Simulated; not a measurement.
# Pu⁶⁷⁺ in [Ar] 3d8 4f1: an all-electron calculation

One table from this session's results is given with a row withheld; the runs are named, their logs left out.

Method: scalar-relativistic Kohn-Sham, LDA (Slater exchange, Perdew-Zunger correlation), spin-polarised, spherical densities, finite nucleus; open shells are filled with parallel spins first. Code: a radial shooting solver on a logarithmic mesh, Libxc functionals.

## Starting point

```
element            : plutonium (Z = 94)
charge             : +67
electrons          : 27
configuration      : [Ar] 3d8 4f1
nuclear rms radius : 5.8948 fm
```

The outer shells:

Pu⁶⁷⁺
```
[Ar] core
3d [↑↓][↑↓][↑↓][↑ ][↑ ]
4f [↑ ][  ][  ][  ][  ][  ][  ]
```

The first run:

Settings of this run:

```text
Z 94
configuration [Ar] 3d8 4f1
relativity scalar-relativistic
functional lda,pz
spin polarised
nucleus finite rms 5.8948 fm
c 137.035999084
```

Started as:

```bash
python run_ks.py task.json out
```

This one command runs every case of the session in turn.

One table of the session follows, with a row left open; its other results are not shown here.

Sizes of the orbitals, from the radial functions (bohr): The rows 1s up and 1s down agree to the last digit and may rest on the same set-up.

```
  level      <r>  outermost maximum (interpolated)  90 % within  nodes
  1s up  0.01323                           0.00782       0.0246      0
1s down  0.01323                           0.00782       0.0246      0
  2s up  0.05535                            0.0467       0.0865      1
2s down  0.05534                            0.0467       0.0865      1
  2p up        ?                                 ?            ?      ?
2p down  0.05176                            0.0401       0.0847      0
  3s up   0.1396                             0.130        0.204      2
3s down   0.1396                             0.130        0.204      2
  3p up   0.1428                             0.133        0.213      1
3p down   0.1428                             0.133        0.213      1
  3d up   0.1287                             0.108        0.197      0
3d down   0.1288                             0.108        0.197      0
  4f up   0.2485                             0.219        0.363      0
4f down   0.2486                             0.219        0.363      0
```

Q: Estimate the row for 2p up from the others.

**Answer.** <r>: 0.05178; outermost maximum (interpolated): 0.0401; 90 % within: 0.0847; nodes: 0. In the column «<r>» it lies between 2p down (0.05176) and 2s down (0.05534).

Caveats from the session: This is not the tabulated ground configuration, so its levels and sizes aren't those of the ground state, and no measured value stands beside it.

Cost: the run behind this took 0.2 s on one thread (processor not recorded).
